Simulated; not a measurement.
# CH7ClSi2: a spread of methods and bases, part 2 of 2

Gaussian basis; the settings change from run to run.

### Step 8. B3LYP5/6-31G*

Set apart from the defaults: charge +1, multiplicity 2.

in.yaml reads:

```yaml
crystal:
  periodic: [false, false, false]
  atoms:
    - {symbol: C, position_ang: [-0.254843, 1.675515, 0.256442]}
    - {symbol: Si, position_ang: [-0.284611, 0.165617, -0.851544]}
    - {symbol: Si, position_ang: [0.566123, -1.693987, 0.284599]}
    - {symbol: Cl, position_ang: [-0.483193, -1.891961, 2.059246]}
    - {symbol: H, position_ang: [0.768237, 1.928620, 0.542237]}
    - {symbol: H, position_ang: [-0.826725, 1.488436, 1.167709]}
    - {symbol: H, position_ang: [-0.691130, 2.537240, -0.253216]}
    - {symbol: H, position_ang: [0.535719, 0.381252, -2.077819]}
    - {symbol: H, position_ang: [-1.674987, -0.153384, -1.278570]}
    - {symbol: H, position_ang: [0.410684, -2.963287, -0.470934]}
    - {symbol: H, position_ang: [2.000024, -1.531161, 0.642350]}
basis:
  gaussian: {orbitals: "6-31G*"}
total_charge: 1
magnetization: {spin_polarized: true, initial_magnetization: 1}
hamiltonian: {xc: {name: B3LYP5}}
output: {forces: true}
```

Command:

```console
> dft run in.yaml --threads 2 --pin off --events-out ev --progress --plain --max-ram 32768MiB --backend cpu
```

Output (excerpt; [...] marks lines left out):

```text
Functional definition: B3LYP5
  name "B3LYP5"
  cite "Stephens, Devlin, Chabalowski & Frisch, J. Phys. Chem. 98, 11623 (1994) doi:10.1021/j100096a001"
  cite "Becke, Phys. Rev. A 38, 3098 (1988) doi:10.1103/PhysRevA.38.3098"
  cite "Lee, Yang & Parr, Phys. Rev. B 37, 785 (1988) doi:10.1103/PhysRevB.37.785"
  cite "Vosko, Wilk & Nusair, Can. J. Phys. 58, 1200 (1980) doi:10.1139/p80-159"
[...]
860 factors; integrals over basis functions are off by at most 7.6e-4 eV
[...]
mean field -29414.92965099 eV, -1080.9787265185 hartree, gradient 1.4e-5 eV, S^2 0.753021; 4 other end points of the search recorded, 0 dependent functions left out
[...]
reference -29414.92990789 eV, -1080.9787359592 hartree; 29, 28 occupied and 57, 58 virtual orbitals, 860 factors
Total energy: -29414.92990789 eV, -1080.9787359592 hartree
Atom 0 at    -0.254843     1.675515     0.256442 Å, force     0.510195    -0.633301     0.892408 eV/Å
Atom 1 at    -0.284611     0.165617    -0.851544 Å, force    -1.350924     2.546626    -1.661695 eV/Å
Atom 2 at     0.566123    -1.693987     0.284599 Å, force     1.016321    -2.194268     1.486711 eV/Å
Atom 3 at    -0.483193    -1.891961     2.059246 Å, force     0.037629     0.227702    -0.413762 eV/Å
Atom 4 at     0.768237     1.928620     0.542237 Å, force     0.074419     0.150070     0.051545 eV/Å
Atom 5 at    -0.826725     1.488436     1.167709 Å, force    -0.084977     0.132501     0.104553 eV/Å
Atom 6 at    -0.691130     2.537240    -0.253216 Å, force    -0.173735     0.018477    -0.460243 eV/Å
Atom 7 at     0.535719     0.381252    -2.077819 Å, force     0.305306    -0.538918     0.191748 eV/Å
Atom 8 at    -1.674987    -0.153384    -1.278570 Å, force     0.126656    -0.488825     0.224412 eV/Å
Atom 9 at     0.410684    -2.963287    -0.470934 Å, force    -0.386459     0.249560    -0.325360 eV/Å
Atom 10 at     2.000024    -1.531161     0.642350 Å, force    -0.074432     0.530374    -0.090317 eV/Å
Dipole moment:     0.226145     0.169667    -0.440130 e Å
```

Wall time 12 s (2 threads, shared host).

Largest force 3.327 eV/Å, ⟨S²⟩ 0.753.

### Step 9. B2PLYP/def2-mTZVP

Options: a point charge of -1.00 e beside it.

Changes to in.yaml since step 8:

```diff
@@ -15,6 +15,4 @@
 basis:
-  gaussian: {orbitals: "6-31G*"}
-total_charge: 1
-magnetization: {spin_polarized: true, initial_magnetization: 1}
-hamiltonian: {xc: {name: B3LYP5}}
+  gaussian: {orbitals: def2-mTZVP, point_charges: [{charge: -1.00, position_ang: [5.689, 0.971, -0.072]}]}
+hamiltonian: {xc: {name: B2PLYP}}
 output: {forces: true}
```

Same command.

Output (excerpt; [...] marks lines left out):

```text
Functional definition: B2PLYP
  name "B2PLYP"
  cite "Grimme, J. Chem. Phys. 124, 034108 (2006) doi:10.1063/1.2148954"
  cite "Becke, Phys. Rev. A 38, 3098 (1988) doi:10.1103/PhysRevA.38.3098"
  cite "Lee, Yang & Parr, Phys. Rev. B 37, 785 (1988) doi:10.1103/PhysRevB.37.785"
[...]
979 factors; integrals over basis functions are off by at most 1.0e-3 eV
[...]
mean field -29414.27888917 eV, -1080.9548114626 hartree, gradient 9.3e-6 eV, S^2 0.000000; 0 other end points of the search recorded, 0 dependent functions left out
16 core orbitals not correlated: weight in the atoms' cores, before any rotation towards them, 1.000 or more for the frozen orbitals, at most 0.000 for the correlated occupied ones
reference -29414.27908414 eV, -1080.9548186279 hartree; 13, 13 occupied and 77, 77 virtual orbitals, 979 factors
second order -14.76844070 eV of doubles, -0.00000000 eV of singles
[...]
Atom 1 at    -0.284611     0.165617    -0.851544 Å, force     0.192286    -0.122886    -0.217555 eV/Å
Atom 2 at     0.566123    -1.693987     0.284599 Å, force     0.704636     0.083454    -0.462253 eV/Å
Atom 3 at    -0.483193    -1.891961     2.059246 Å, force    -0.352217    -0.129998     0.496437 eV/Å
Atom 4 at     0.768237     1.928620     0.542237 Å, force    -0.086513    -0.012341    -0.039788 eV/Å
Atom 5 at    -0.826725     1.488436     1.167709 Å, force     0.039147     0.071806    -0.046206 eV/Å
Atom 6 at    -0.691130     2.537240    -0.253216 Å, force     0.041384    -0.023986     0.073112 eV/Å
Atom 7 at     0.535719     0.381252    -2.077819 Å, force    -0.129533    -0.028158     0.088496 eV/Å
Atom 8 at    -1.674987    -0.153384    -1.278570 Å, force     0.003729     0.039460     0.005575 eV/Å
Atom 9 at     0.410684    -2.963287    -0.470934 Å, force    -0.070453     0.057642     0.054968 eV/Å
Atom 10 at     2.000024    -1.531161     0.642350 Å, force    -0.234898    -0.037228    -0.040176 eV/Å
Dipole moment:     0.381179     0.299976    -0.274814 e Å
```

Wall time 9 s (2 threads, shared host).

Largest force 0.847 eV/Å, dipole 2.68 D.

### Step 10. CAM-B3LYP/x2c-TZVPPall

Options: unrestricted orbitals, density fitting with def2-universal-jkfit, finite nuclei.

Changes to in.yaml since step 9:

```diff
@@ -15,4 +15,4 @@
 basis:
-  gaussian: {orbitals: def2-mTZVP, point_charges: [{charge: -1.00, position_ang: [5.689, 0.971, -0.072]}]}
-hamiltonian: {xc: {name: B2PLYP}}
-output: {forces: true}
+  gaussian: {orbitals: x2c-TZVPPall, fitting: {mean_field: def2-universal-jkfit}, nuclear_model: gaussian}
+magnetization: {spin_polarized: true, initial_magnetization: 0}
+hamiltonian: {xc: {name: CAM-B3LYP}}
```

The command is unchanged.

Output (excerpt; [...] marks lines left out):

```text
Functional definition: CAM-B3LYP
  name "CAM-B3LYP"
  cite "Yanai, Tew & Handy, Chem. Phys. Lett. 393, 51 (2004) doi:10.1016/j.cplett.2004.06.011"
  cite "Iikura, Tsuneda, Yanai & Hirao, J. Chem. Phys. 115, 3540 (2001) doi:10.1063/1.1383587"
  cite "Becke, Phys. Rev. A 38, 3098 (1988) doi:10.1103/PhysRevA.38.3098"
  cite "Lee, Yang & Parr, Phys. Rev. B 37, 785 (1988) doi:10.1103/PhysRevB.37.785"
  cite "Vosko, Wilk & Nusair, Can. J. Phys. 58, 1200 (1980) doi:10.1139/p80-159"
[...]
  # Exact exchange under (alpha + beta erf(omega r))/r, Becke's under what is left of 1/r.
[...]
585 factors; integrals over basis functions are off by at most 1.4e0 eV
585 factors; integrals over basis functions are off by at most 7.6e-6 eV
[...]
mean field -29504.17586736 eV, -1084.2584644770 hartree, gradient 3.0e-5 eV, S^2 0.000000; 0 other end points of the search recorded, 0 dependent functions left out
reference -29504.17601591 eV, -1084.2584699361 hartree; 29, 29 occupied and 226, 226 virtual orbitals, 585 factors
Total energy: -29504.17601591 eV, -1084.2584699361 hartree
Relativity: scalar
```

Run time: 22 s. Hardware: 2 threads, shared host; peak memory 0.86 GiB.

⟨S²⟩ 0.000.

### Step 11. All runs side by side

| level | charge | multiplicity | geometry | functions | energy (eV) | time |
| --- | --- | --- | --- | --- | --- | --- |
| B3LYP5/aug-cc-pVTZ | 0 | 1 | relaxed, point charge | 357 | -29428.055 | 22 s |
| wB97/cc-pVTZ-DK | 0 | 1 | shaken | 230 | -29502.026 | 16 s |
| wB97M-V/6-31G* | 1 | 2 | relaxed | 86 | -29416.104 | 91 s |
| r2SCANh/def2-SVPD | 0 | 1 | shaken | 151 | -29416.564 | 10 s |
| B2PLYP/def2-mTZVPP | 0 | 1 | shaken | 135 | -29417.186 | 20 s |
| wB97M-V/cc-pVTZ-DK | 0 | 1 | relaxed | 230 | -29500.828 | 24 s |
| B3LYP5/6-31G* | 1 | 2 | relaxed | 86 | -29414.930 | 12 s |
| B2PLYP/def2-mTZVP | 0 | 1 | relaxed, point charge | 106 | -29418.267 | 9 s |
| CAM-B3LYP/x2c-TZVPPall | 0 | 1 | relaxed | 255 | -29504.176 | 22 s |

### Step 12. Results

The summary covers parts 1 to 2.

| quantity | value |
| --- | --- |
| runs | 9 |
| quickest | B2PLYP/def2-mTZVP, 9 s |
| slowest | wB97M-V/6-31G*, 91 s |
| spread of total energies, same state and geometry | 3.3 eV |

wB97M-V/6-31G* took 10 times as long as B2PLYP/def2-mTZVP. The jobs differ in tasks and options as well as level. The totals spread over 3 eV; they can't be compared across methods or bases. At the PBE0-D4/def2-TZVP geometry and in the same state, runs without warnings or point charges leave forces up to 0.33 eV/Å (wB97M-V/cc-pVTZ-DK), against 10.7 eV/Å where the atoms were moved.

Hardware used for the timed runs behind this: 2 threads (processor not recorded), plus one NVIDIA H100 GPU for one of the runs. Some GPUs were shared, and the program was a development build.
